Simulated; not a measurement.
# GdMgGa (P-62m): melt, quench and glass, part 2 of 4

What does a liquid and a glass of the formula of GdMgGa (P-62m) look like? Random packing, a short run at 2760 K, a quench and a relaxation.

DFT PBEsol, scalar-relativistic, plane waves, PAW.

## 7. Frames from the trajectory

Extended XYZ, with forces in eV/Å:

```xyz
18
Lattice="7.888 0.000 0.000 0.000 7.888 0.000 0.000 0.000 7.888" Properties=species:S:1:pos:R:3:forces:R:3 pbc="T T T" time_fs=102.0 T=2900 dE=4.1309
Ga    6.964    2.244    2.608   -0.705    0.421    0.247
Ga    2.060    7.157    3.786   -1.012    0.092   -0.005
Ga    1.854    1.639    6.719   -0.687    0.494   -0.545
Ga    3.498    6.427    2.020    0.034   -1.475   -1.598
Ga    7.451    5.647    6.471   -2.476    0.865    0.702
Ga    3.840    3.399   -0.539    0.551   -0.383   -0.548
Gd    0.590    4.424    4.440    0.868   -1.245   -1.823
Gd    1.447    1.209    1.746    1.306   -0.061   -0.340
Gd    4.449    5.683    4.767    2.079    1.003    0.366
Gd    6.673    6.747    1.106   -0.515    0.236    0.189
Gd    1.350    4.402    8.176   -0.253   -0.274    1.819
Gd    6.900    0.753    5.020    1.658   -0.783   -0.163
Mg    1.861    6.555    6.275    0.431    1.745    0.856
Mg    3.951    3.062    4.778   -0.554   -2.815   -0.658
Mg    4.870    3.770    1.858   -0.437    0.124    0.565
Mg    6.995    2.159   -0.259   -0.663    0.493    0.534
Mg    4.815    0.327    3.024   -0.318    1.780   -0.209
Mg    4.181    0.493   -1.076    0.693   -0.218    0.612
18
Lattice="7.888 0.000 0.000 0.000 7.888 0.000 0.000 0.000 7.888" Properties=species:S:1:pos:R:3:forces:R:3 pbc="T T T" time_fs=201.0 T=3107 dE=2.4060
Ga    6.972    2.837    2.716    0.854   -0.715    0.089
Ga    1.542    6.998    3.374    1.438   -0.562   -1.622
Ga    1.774    1.994    6.723   -1.234   -1.062   -1.975
Ga    3.719    6.327    1.709   -0.517   -0.232    0.467
Ga    7.561    6.489    6.656   -0.250   -1.241   -0.752
Ga    3.688    3.248   -0.562    0.607    1.386    0.695
Gd    0.844    4.373    4.563   -0.127    0.329    0.123
Gd    1.594    1.428    1.425   -0.297   -1.786    1.869
Gd    4.927    5.423    4.949    1.100    0.013    0.085
Gd    6.683    6.869    1.272   -0.768    0.100    1.823
Gd    0.989    4.139    8.397    0.106    2.766    0.377
Gd    7.461    0.562    4.727   -0.591    1.346    0.325
Mg    2.255    6.975    5.930    0.401    0.412    0.892
Mg    3.414    2.572    4.853    0.300   -0.462   -0.781
Mg    4.668    3.559    2.188   -1.367    0.592   -0.746
Mg    6.238    2.286   -0.496    1.642    1.279    0.093
Mg    4.546    0.660    3.237    0.254   -0.713   -0.413
Mg    4.531    0.500   -0.413   -1.552   -1.449   -0.550
18
Lattice="7.888 0.000 0.000 0.000 7.888 0.000 0.000 0.000 7.888" Properties=species:S:1:pos:R:3:forces:R:3 pbc="T T T" time_fs=300.0 T=4418 dE=2.0479
Ga    6.467    3.193    2.654    0.165   -0.382    0.102
Ga    1.517    6.872    3.490   -0.187    0.856    0.080
Ga    1.272    2.359    6.507    1.118   -0.322    0.701
Ga    3.174    6.206    1.784    0.507   -0.857   -1.037
Ga    7.816    6.295    6.750   -0.801    0.565   -0.994
Ga    4.021    3.548   -0.474   -0.874   -0.121   -0.325
Gd    0.815    4.432    4.754    0.128   -0.547   -1.631
Gd    1.455    1.147    1.370   -0.218   -0.668   -0.446
Gd    5.344    5.146    4.780    0.107   -0.035    0.118
Gd    6.583    7.107    1.157   -0.881   -0.351    1.219
Gd    1.183    4.362    8.717   -2.332    0.462    0.580
Gd    7.451    1.039    4.620   -0.692   -0.856   -0.201
Mg    2.568    5.901    6.760    1.496    1.104   -0.461
Mg    3.659    2.237    4.761   -0.388    0.424    0.180
Mg    3.385    3.585    2.353    1.721   -0.365    0.420
Mg    6.492    2.300   -0.212    0.091    0.394    0.028
Mg    4.175    0.136    2.918    0.958    1.372    1.185
Mg    4.469    0.372   -1.335    0.084   -0.675    0.483
18
Lattice="7.888 0.000 0.000 0.000 7.888 0.000 0.000 0.000 7.888" Properties=species:S:1:pos:R:3:forces:R:3 pbc="T T T" time_fs=402.0 T=2722 dE=3.1063
Ga    6.478    2.990    2.748    0.821    0.333    0.379
Ga    1.050    7.088    3.615    1.215   -0.994   -1.092
Ga    1.593    2.702    6.830   -0.113   -0.778   -0.408
Ga    3.638    6.295    1.607   -1.175   -0.130    0.959
Ga    7.696    6.507    6.579   -0.482    0.074    0.639
Ga    3.987    3.471   -0.328   -0.932    1.386   -0.358
Gd    0.730    4.575    4.785    0.871   -1.152   -1.276
Gd    1.671    1.039    1.514   -0.533   -0.902   -0.933
Gd    5.389    5.053    4.511   -0.546    0.515    1.073
Gd    6.380    6.699    1.453    1.525   -0.719   -0.382
Gd    0.851    4.351    8.977   -0.472    1.487    0.383
Gd    7.334    0.931    4.807    0.303    1.374    1.053
Mg    2.575    6.067    6.831    0.702    0.391   -0.159
Mg    4.059    2.170    5.450   -0.499   -0.361   -1.178
Mg    3.448    3.377    2.192    1.140    0.587    1.420
Mg    6.134    2.149    0.153    1.294    0.775    0.345
Mg    5.018    0.828    2.938   -1.689   -0.233    0.144
Mg    5.288    0.082   -1.045   -1.429   -1.652   -0.611
18
Lattice="7.888 0.000 0.000 0.000 7.888 0.000 0.000 0.000 7.888" Properties=species:S:1:pos:R:3:forces:R:3 pbc="T T T" time_fs=504.0 T=2090 dE=3.9733
Ga    6.307    3.040    2.628    0.743   -0.459    0.651
Ga    1.428    6.840    3.587   -0.352    0.233    0.222
Ga    1.473    2.580    6.957   -2.531   -0.957   -0.662
Ga    3.538    6.421    2.385    0.184   -0.013   -0.252
Ga    7.756    6.394    6.863    0.595   -0.053   -2.219
Ga    3.473    3.090   -0.010    0.982    1.775    1.793
Gd    0.911    4.413    4.962    0.253   -0.364   -0.954
Gd    1.628    0.981    1.654   -1.073    0.154   -1.431
Gd    5.356    4.974    4.596    0.962   -0.165    1.177
Gd    6.555    6.988    1.120   -1.449   -0.704    3.771
Gd    0.664    4.419    9.113    0.517    0.394   -0.264
Gd    7.277    0.896    4.741    0.170    0.220    0.634
Mg    3.011    6.108    7.073   -2.393   -1.861    0.805
Mg    3.759    1.781    5.884   -0.159    0.242   -2.070
Mg    3.542    3.678    2.743   -0.767    0.459   -0.636
Mg    5.767    1.675    0.152    0.649    1.613   -0.165
Mg    4.287    1.176    2.951    1.197   -1.269    0.517
Mg    4.840   -0.488   -1.339    2.471    0.753   -0.916
18
Lattice="7.888 0.000 0.000 0.000 7.888 0.000 0.000 0.000 7.888" Properties=species:S:1:pos:R:3:forces:R:3 pbc="T T T" time_fs=603.0 T=2005 dE=2.4654
Ga    6.400    2.895    2.436   -0.198   -0.421    1.140
Ga    2.058    7.077    3.918   -0.646   -0.542   -0.567
Ga    0.869    2.432    6.825   -0.157   -0.135   -0.132
Ga    3.750    6.032    2.401   -0.479    0.018   -0.600
Ga    7.746    6.563    6.640   -0.376    0.189    0.129
Ga    3.306    3.048   -0.306   -0.067   -0.502   -0.309
Gd    0.987    4.565    4.838   -0.393   -0.994   -1.134
Gd    1.477    1.087    1.553   -0.276   -0.919   -0.489
Gd    5.313    4.784    4.795    0.327   -0.293    0.503
Gd    6.809    6.675    1.441   -0.633   -0.272    0.212
Gd    0.598    4.256    9.033    1.191    0.363   -0.417
Gd    7.181    1.001    4.801    0.947   -0.099    0.015
Mg    2.581    5.527    7.099    1.124    1.260    0.426
Mg    2.768    1.382    4.823   -0.385    2.329    0.311
Mg    3.468    3.351    2.577    0.440   -0.276   -0.358
Mg    5.582    1.471   -0.083    0.632    0.776    0.468
Mg    4.978    0.473    2.831   -1.377    0.866    0.121
Mg    4.442   -0.188   -1.898    0.326   -1.349    0.681
```

## 8. The quench, with velocities drawn anew

Contents of input.yaml:

```yaml
crystal:
  lattice:
    - [7.8878451512, 0.0, 0.0]
    - [0.0, 7.8878451512, 0.0]
    - [0.0, 0.0, 7.8878451512]
  atoms:
    - { symbol: Ga, position: [0.8114243687, 0.3669760757, 0.3088134302] }
    - { symbol: Ga, position: [0.2609686499, 0.8971771703, 0.4967308899] }
    - { symbol: Ga, position: [0.1101781914, 0.3083708044, 0.8652026587] }
    - { symbol: Ga, position: [0.4754691917, 0.7647525349, 0.3043907936] }
    - { symbol: Ga, position: [0.9819803092, 0.8320233106, 0.8418358689] }
    - { symbol: Ga, position: [0.4190700664, 0.386451749, 0.9611817612] }
    - { symbol: Gd, position: [0.1250965957, 0.5787521402, 0.6133564882], spin: 7.67 }
    - { symbol: Gd, position: [0.187212566, 0.1377680256, 0.19691595], spin: 7.67 }
    - { symbol: Gd, position: [0.673578864, 0.6065025, 0.6079221306], spin: 7.67 }
    - { symbol: Gd, position: [0.8632889176, 0.8462328469, 0.1827275073], spin: 7.67 }
    - { symbol: Gd, position: [0.0758252998, 0.5395589579, 0.1452033133], spin: 7.67 }
    - { symbol: Gd, position: [0.9104101714, 0.1268921953, 0.6086100353], spin: 7.67 }
    - { symbol: Mg, position: [0.3272671706, 0.7006475489, 0.9000532317] }
    - { symbol: Mg, position: [0.3508860963, 0.1751914319, 0.6114919723] }
    - { symbol: Mg, position: [0.439660536, 0.4248933188, 0.3266826456] }
    - { symbol: Mg, position: [0.7076508331, 0.1864621523, 0.9894428497] }
    - { symbol: Mg, position: [0.6310681935, 0.0600004407, 0.3588651812] }
    - { symbol: Mg, position: [0.5631087542, 0.9761843526, 0.7593378722] }
basis:
  ecutwfc: 420
kpoints:
  mp_grid: { grid: [1, 1, 1] }
hamiltonian:
  xc: pbesol
scf:
  occupations: { method: gaussian, width: 0.1 }
  lower_state_search: "off"
  convergence: { dr2_threshold: 1.0e-06 }
output:
  forces: true
  stress: true
  eigenvalues: true
  populations: true
magnetization:
  spin_polarized: true
md:
  timestep: 3.0
  n_steps: 168
  ensemble: nvt_langevin
  friction: 0.04
  temperature: 2760
  initial_velocities: maxwell_boltzmann
  seed: 274065
  temperature_schedule: [{ n_steps: 168, end_temperature: 300 }]
```

Command:

```console
$ dft run input.yaml --threads 8 --pin off --max-ram 14336MiB --backend cpu --events-out ev --progress --plain --runs-dir out
```

What it wrote (excerpt; [...] marks lines left out):

```text
Warning: md: disabling space-group detection — thermal motion breaks the input geometry's symmetry, so no spatial operation reduces the k-mesh or symmetrises the density; time reversal is kept, so that k and −k are solved as one point where they differ and the mesh holds both, and exact [...]
Warning: scf.convergence.dr2_threshold = 1e-6 eV is looser than this run's default, which is 1e-7 eV or tighter. The error in the forces grows as the threshold's square root, so leave the key out unless less accurate forces are enough
Warning: output.stress: scf.convergence.dr2_threshold = 1e-6 eV is looser than the 1.8e-9 eV advised for a printed stress (1e-10 eV for each atom of the cell: 18). What an SCF threshold leaves in a stress goes as its square root, and in the free energy as the threshold itself, and one [...]
Warning: RAYON_NUM_THREADS=8 ignored (pool sized by the plan → 8); use --threads N
[...]
k-points: 1
[...]
Starting moments: Σ|m| = 46.02 μB on 6 of 18 sites
[...]
SCF iter   1: F=—  HF=-89288.186765 eV  |F-HF|=—  |Δ(HF+E_count)|=         —  Δρ=1.72e-1 (↑1.37e-1 ↓1.72e-1)  dr2=1.62e1  dr2_m=1.07e2  M=46.022 μB ∫|m|=47.172 μB  β_m=1.00  ethr=3.10e-3  ⟨swp⟩=6.0  Hψ=1244  notcnv=0  defer=1
[...]
spin=Collinear: Resta preconditioning applied to the charge; magnetization (m = ρ↑ − ρ↓) channel mixes plain (no charge-response kernel on spin).
[...]
spin=Collinear: Kerker preconditioning applied to the charge; magnetization (m = ρ↑ − ρ↓) channel mixes plain (no charge-response kernel on spin).
[...]
spin-set hold released at iteration 6 (site moments contracting): the magnetisation degrees of freedom join the quasi-Newton model from the next iteration; the mixer history was flushed
[...]
SCF iter  28: F=—  HF=-89300.739875 eV  |F-HF|=—  |Δ(HF+E_count)|=   2.22e-6  Δρ=2.24e-5 (↑1.13e-5 ↓2.24e-5)  dr2=1.17e-5  dr2_m=6.61e-7  M=43.530 μB ∫|m|=44.490 μB  β_m=0.53  ethr=2.41e-8  ⟨swp⟩=1.0  Hψ=301  notcnv=0  defer=50
```

## 9. More of the same log: quench, thermostat set-point from 2760 to 300 K

Output, continued (excerpt; [...] marks lines left out):

```text
SCF iter  29: F=—  HF=-89300.739876 eV  |F-HF|=—  |Δ(HF+E_count)|=   1.04e-6  Δρ=7.63e-5 (↑8.87e-6 ↓7.63e-5)  dr2=4.52e-5  dr2_m=6.02e-6  M=43.531 μB ∫|m|=44.492 μB  β_m=0.40  ethr=4.77e-9  ⟨swp⟩=2.0  Hψ=535  notcnv=0  defer=50  recentre
[...]
md step    92: t =   276.00 fs  T =  1313.4 K (target 1420.2 K)  F+E_penalty+E_count = -89301.36963760 eV  E_kin = 3.055786 eV  P_inst = -1.5752 GPa  (19 SCF iters)
md step    93: t =   279.00 fs  T =  1520.5 K (target 1405.5 K)  F+E_penalty+E_count = -89301.40357650 eV  E_kin = 3.537674 eV  P_inst = -1.5054 GPa  (16 SCF iters)
md step    94: t =   282.00 fs  T =  1680.8 K (target 1390.9 K)  F+E_penalty+E_count = -89301.44809259 eV  E_kin = 3.910600 eV  P_inst = -1.4686 GPa  (19 SCF iters)
```

## 10. More of the same log: quench, thermostat set-point from 2760 to 300 K

The log, continued (excerpt; [...] marks lines left out):

```text
md step    95: t =   285.00 fs  T =  1693.9 K (target 1376.2 K)  F+E_penalty+E_count = -89301.51001631 eV  E_kin = 3.941245 eV  P_inst = -1.5134 GPa  (18 SCF iters)
[...]
md step   113: t =   339.00 fs  T =  1485.9 K (target 1112.7 K)  F+E_penalty+E_count = -89302.01694005 eV  E_kin = 3.457109 eV  P_inst = -1.9815 GPa  (21 SCF iters)
[...]
     5     Ga     14.4722    -0.0540
     6     Gd     17.8020     7.2031
     7     Gd     17.6460     6.9976
     8     Gd     17.8472     7.0790
     9     Gd     17.9287     7.1195
    10     Gd     17.6150     7.1219
    11     Gd     17.9076     7.1322
    12     Mg      9.0132    -0.0205
    13     Mg      8.8264    -0.0164
    14     Mg      8.7422    -0.0131
    15     Mg      8.7064    -0.0224
    16     Mg      8.9898    -0.0179
    17     Mg      8.8769    -0.0144
  spilling = 0.005872 (of n_electrons = 246.000000)
```

Wall time 13 min (8 threads of Arm Neoverse V1, shared host); peak memory 0.91 GiB.

## 11. What the atoms did

The trajectory, every 13 steps (energies from step 0); msd is the mean square displacement from the start, the centre of mass held:

```csv
time (fs),T (K),potential energy change (meV/atom),pressure (GPa),msd Mg (Å²),msd Ga (Å²),msd Gd (Å²)
0.0,2607,0.0,-0.3,0.000,0.000,0.000
39.0,2368,20.4,0.1,0.220,0.065,0.051
78.0,2104,77.3,0.6,0.408,0.098,0.096
117.0,2476,86.8,1.3,0.695,0.275,0.144
156.0,2480,21.9,0.1,0.991,0.285,0.192
195.0,1911,63.7,0.5,1.044,0.362,0.242
234.0,1521,-0.6,-0.5,1.302,0.439,0.209
273.0,1552,-33.4,-1.4,1.202,0.393,0.209
312.0,1691,-51.4,-1.6,1.217,0.389,0.237
351.0,974,-80.1,-2.4,1.201,0.490,0.284
390.0,883,-94.3,-2.4,0.991,0.569,0.296
429.0,591,-113.1,-3.0,1.112,0.575,0.323
468.0,458,-119.1,-3.3,1.306,0.576,0.412
504.0,399,-126.2,-3.4,1.271,0.610,0.438
```

time (fs), T (K) and a bar:
```
      0.0       2607 #######################
     21.0       2800 #########################
     45.0       2508 ######################
     66.0       2262 ###################
     87.0       2250 ###################
    111.0       3325 ##############################
    132.0       1651 #############
    153.0       2147 ##################
    174.0       2079 #################
    198.0       1845 ###############
    219.0       2281 ###################
    240.0       1231 #########
    264.0       1402 ##########
    285.0       1694 #############
    306.0       1938 ################
    330.0       1602 ############
    351.0        974 ######
    372.0       1035 #######
    393.0       1051 #######
    417.0        682 ###
    438.0        856 #####
    459.0        634 ###
    483.0        384 
    504.0        399
```

Pair distribution over the second half of the run:

```csv
r (Å),g Ga–Ga,g Ga–Gd,g Ga–Mg
0.68,0.00,0.00,0.00
0.84,0.00,0.00,0.00
1.00,0.00,0.00,0.00
1.16,0.00,0.00,0.00
1.32,0.00,0.00,0.00
1.48,0.00,0.00,0.00
1.64,0.00,0.00,0.00
1.80,0.00,0.00,0.00
1.96,0.00,0.00,0.00
2.12,0.00,0.00,0.00
2.28,0.24,0.00,0.00
2.44,1.46,0.00,0.46
2.60,1.27,0.20,1.94
2.76,1.22,0.67,2.76
2.92,0.52,3.68,2.68
3.08,0.64,4.02,2.36
3.24,1.08,2.98,1.59
3.40,1.19,2.78,0.98
3.56,1.11,1.79,0.76
3.72,0.28,0.80,0.84
3.88,0.19,0.16,1.07
```

First peaks of g(r) that rise above 1 (not always the tallest), and, where a minimum follows, the mean number of second-named atoms round a first-named one up to the next minimum:

```csv
pair,peak (Å),height,minimum (Å),neighbours
Ga–Ga,2.52,1.5,3.00,0.7
Ga–Gd,3.00,4.7,-,-
Ga–Mg,2.76,2.8,3.64,3.0
```

## 12. Frames from the trajectory

Extended XYZ, with forces in eV/Å:

```xyz
18
Lattice="7.888 0.000 0.000 0.000 7.888 0.000 0.000 0.000 7.888" Properties=species:S:1:pos:R:3:forces:R:3 pbc="T T T" time_fs=84.0 T=2422 dE=1.2833
Ga    6.432    2.810    2.907   -0.003    1.151   -1.049
Ga    1.956    6.993    4.105   -0.174    0.849   -0.457
Ga    1.094    2.537    6.781   -1.225   -0.618    0.376
Ga    3.665    5.947    2.511   -0.911    0.036   -0.440
Ga    7.533    6.878    6.610   -0.349   -0.454    0.616
Ga    3.376    3.173    7.289    0.901   -0.097   -0.227
Gd    0.558    4.528    4.722    0.315    0.457   -0.206
Gd    1.596    0.985    1.659   -1.543   -1.576   -1.599
Gd    5.306    4.939    4.737   -0.251   -1.780    0.569
Gd    6.586    6.222    1.576   -0.342    0.122   -0.011
Gd    0.699    4.022    1.171    0.737    0.613    0.324
Gd    7.198    1.196    4.829   -0.388   -1.829    0.997
Mg    2.311    6.012    7.115    0.069   -0.208    0.581
Mg    2.158    2.037    4.523    1.941   -0.446   -0.154
Mg    3.757    2.970    2.094    0.345    1.905    0.039
Mg    6.000    1.286    8.406    1.025    0.945   -1.991
Mg    4.613    0.531    2.422   -0.423   -1.041    2.038
Mg    4.309    7.340    5.826    0.275    1.972    0.595
18
Lattice="7.888 0.000 0.000 0.000 7.888 0.000 0.000 0.000 7.888" Properties=species:S:1:pos:R:3:forces:R:3 pbc="T T T" time_fs=168.0 T=2230 dE=0.6520
Ga    6.516    3.067    2.867    1.035    0.668   -0.652
Ga    1.604    7.091    4.096    0.113    1.633   -0.291
Ga    0.743    2.142    6.708    1.436    0.366    1.315
Ga    3.142    5.504    2.990   -0.720    0.398   -0.828
Ga    7.073    6.806    6.470    0.109   -0.086    0.491
Ga    3.416    2.840    7.221   -0.408    0.460   -0.114
Gd    0.417    4.635    4.670    0.935   -0.520    0.839
Gd    1.702    1.144    1.559   -0.588   -1.078   -0.377
Gd    5.169    4.729    4.895   -0.373    0.261    1.361
Gd    6.151    6.106    1.472    0.585   -0.023   -0.500
Gd    0.745    3.933    0.956    0.157    1.167    0.333
Gd    7.261    1.317    4.691   -1.008   -2.517   -0.875
Mg    2.184    6.518    7.748    0.429   -0.626   -0.654
Mg    2.952    2.193    4.288   -0.319    0.402    0.484
Mg    4.388    3.507    1.897   -2.165   -0.177   -0.732
Mg    5.773    1.520    8.491    0.676   -0.592   -0.371
Mg    4.497   -0.115    3.169   -0.389    1.032    0.404
Mg    3.985    8.245    6.289    0.495   -0.769    0.167
18
Lattice="7.888 0.000 0.000 0.000 7.888 0.000 0.000 0.000 7.888" Properties=species:S:1:pos:R:3:forces:R:3 pbc="T T T" time_fs=252.0 T=1695 dE=-0.3158
Ga    6.578    3.419    2.843   -1.177    0.133    0.233
Ga    1.556    7.417    4.451    0.309    0.072   -0.502
Ga    0.763    2.101    6.775   -0.412    0.461   -0.283
Ga    3.140    5.706    2.960   -0.994   -0.073   -0.044
Ga    6.899    6.815    6.520    0.541   -0.078    0.511
Ga    3.118    2.572    7.358    0.832    0.255   -0.904
Gd    0.590    4.646    4.736    0.479   -0.017    0.549
Gd    1.449    1.183    1.511    0.082   -1.386    0.607
Gd    5.144    4.453    5.210    0.127    1.055    0.691
Gd    6.151    6.171    1.554   -0.603    1.619    0.237
Gd    0.366    4.289    1.004    1.957    0.178   -1.265
Gd    7.165    1.348    4.430   -0.741   -1.416    0.509
Mg    2.672    6.016    7.417   -0.198   -0.476    0.013
Mg    3.072    2.552    4.194   -0.652   -0.580    0.143
Mg    4.141    3.844    1.521   -0.440   -0.820   -0.048
Mg    6.096    1.713    8.571    0.017   -0.406   -0.301
Mg    4.255   -0.087    3.704    0.614    0.692   -0.456
Mg    4.387    7.918    6.563    0.260    0.788    0.310
18
Lattice="7.888 0.000 0.000 0.000 7.888 0.000 0.000 0.000 7.888" Properties=species:S:1:pos:R:3:forces:R:3 pbc="T T T" time_fs=336.0 T=1666 dE=-1.2131
Ga    6.245    3.511    2.818    0.669   -0.336    0.826
Ga    1.682    7.550    4.644   -0.338    0.239    0.027
Ga    0.625    2.341    6.572    0.342   -0.118    0.739
Ga    2.764    5.815    3.121   -0.060   -0.935   -0.614
Ga    7.067    7.051    7.179    0.370    0.143   -0.725
Ga    3.043    2.702    7.389   -0.561    0.387   -0.153
Gd    0.418    4.659    4.815    0.721    0.618   -0.390
Gd    1.349    0.854    1.643   -0.304   -0.226   -0.395
Gd    5.145    4.659    5.482   -0.104    0.532   -0.245
Gd    5.825    6.360    1.746    0.302    0.256    0.302
Gd    0.326    4.575    0.861    0.323   -0.583    0.400
Gd    6.743    1.185    4.625   -0.168   -0.705   -0.272
Mg    2.662    5.614    7.233    0.408    0.838   -0.330
Mg    3.184    2.323    4.606   -0.623    0.330   -0.392
Mg    4.120    3.956    1.405   -1.016   -0.664    0.568
Mg    6.114    1.731    8.339    0.433    0.273    0.503
Mg    4.096    0.023    3.309   -0.050    1.293    0.399
Mg    4.254    8.367    6.765   -0.342   -1.343   -0.248
18
Lattice="7.888 0.000 0.000 0.000 7.888 0.000 0.000 0.000 7.888" Properties=species:S:1:pos:R:3:forces:R:3 pbc="T T T" time_fs=420.0 T=696 dE=-1.9192
Ga    6.410    3.568    2.978    0.032   -0.400   -0.119
Ga    1.576    7.636    4.968    0.400    0.533   -0.218
Ga    0.674    2.358    6.728   -1.369   -0.295   -0.197
Ga    2.597    5.838    3.079    0.483    0.825   -0.219
Ga    7.087    7.201    7.025    0.197   -0.427    0.228
Ga    2.979    2.644    7.342    0.705    1.358    0.350
Gd    0.371    5.026    4.831    0.037   -0.323   -0.269
Gd    1.523    0.841    1.621   -1.220   -0.328   -0.427
Gd    5.281    4.728    5.436   -0.760    0.322   -0.139
Gd    5.770    6.455    1.678   -0.349   -0.383    0.423
Gd    0.450    4.480    0.856    0.031    0.142    0.497
Gd    6.619    1.084    4.699    0.535    0.078    0.073
Mg    2.680    5.617    6.911    0.316    0.097    0.341
Mg    2.458    2.663    4.599    0.406   -0.237   -0.471
Mg    3.723    3.870    1.706    0.281   -0.810    0.372
Mg    6.212    1.616    8.637    0.054    0.503    0.056
Mg    4.093    0.505    3.282   -0.536    0.071    0.077
Mg    3.926    8.236    7.014    0.757   -0.725   -0.357
18
Lattice="7.888 0.000 0.000 0.000 7.888 0.000 0.000 0.000 7.888" Properties=species:S:1:pos:R:3:forces:R:3 pbc="T T T" time_fs=504.0 T=399 dE=-2.2715
Ga    6.512    3.488    3.022    0.403   -0.282   -0.426
Ga    1.697    7.744    4.968    0.012    0.281    0.274
Ga    0.451    2.394    6.718   -0.235    0.123   -0.042
Ga    2.762    5.705    3.146    0.457    0.751   -0.361
Ga    7.338    7.210    7.188   -0.232   -0.078   -0.124
Ga    2.950    2.586    7.374    0.562    0.717    0.233
Gd    0.289    5.149    4.724    1.187   -0.029   -0.097
Gd    1.577    0.797    1.496   -0.769   -0.518   -0.398
Gd    5.385    4.613    5.382   -1.137    0.275    0.450
Gd    5.638    6.402    1.673   -0.591   -0.108    0.495
Gd    0.581    4.619    0.930    0.413   -0.275    0.070
Gd    6.681    0.954    4.572    0.758    0.147    0.015
Mg    2.885    5.718    6.838   -0.153   -0.015    0.532
Mg    2.571    2.926    4.693   -0.142   -0.333   -0.207
Mg    3.993    3.534    1.945   -0.492   -0.558   -0.121
Mg    6.350    1.663    8.776   -0.149    0.219   -0.157
Mg    3.852    0.620    3.561    0.574   -0.391   -0.339
Mg    4.480    8.173    6.776   -0.464    0.074    0.203
```

(Part 2 of 4 ends here.)
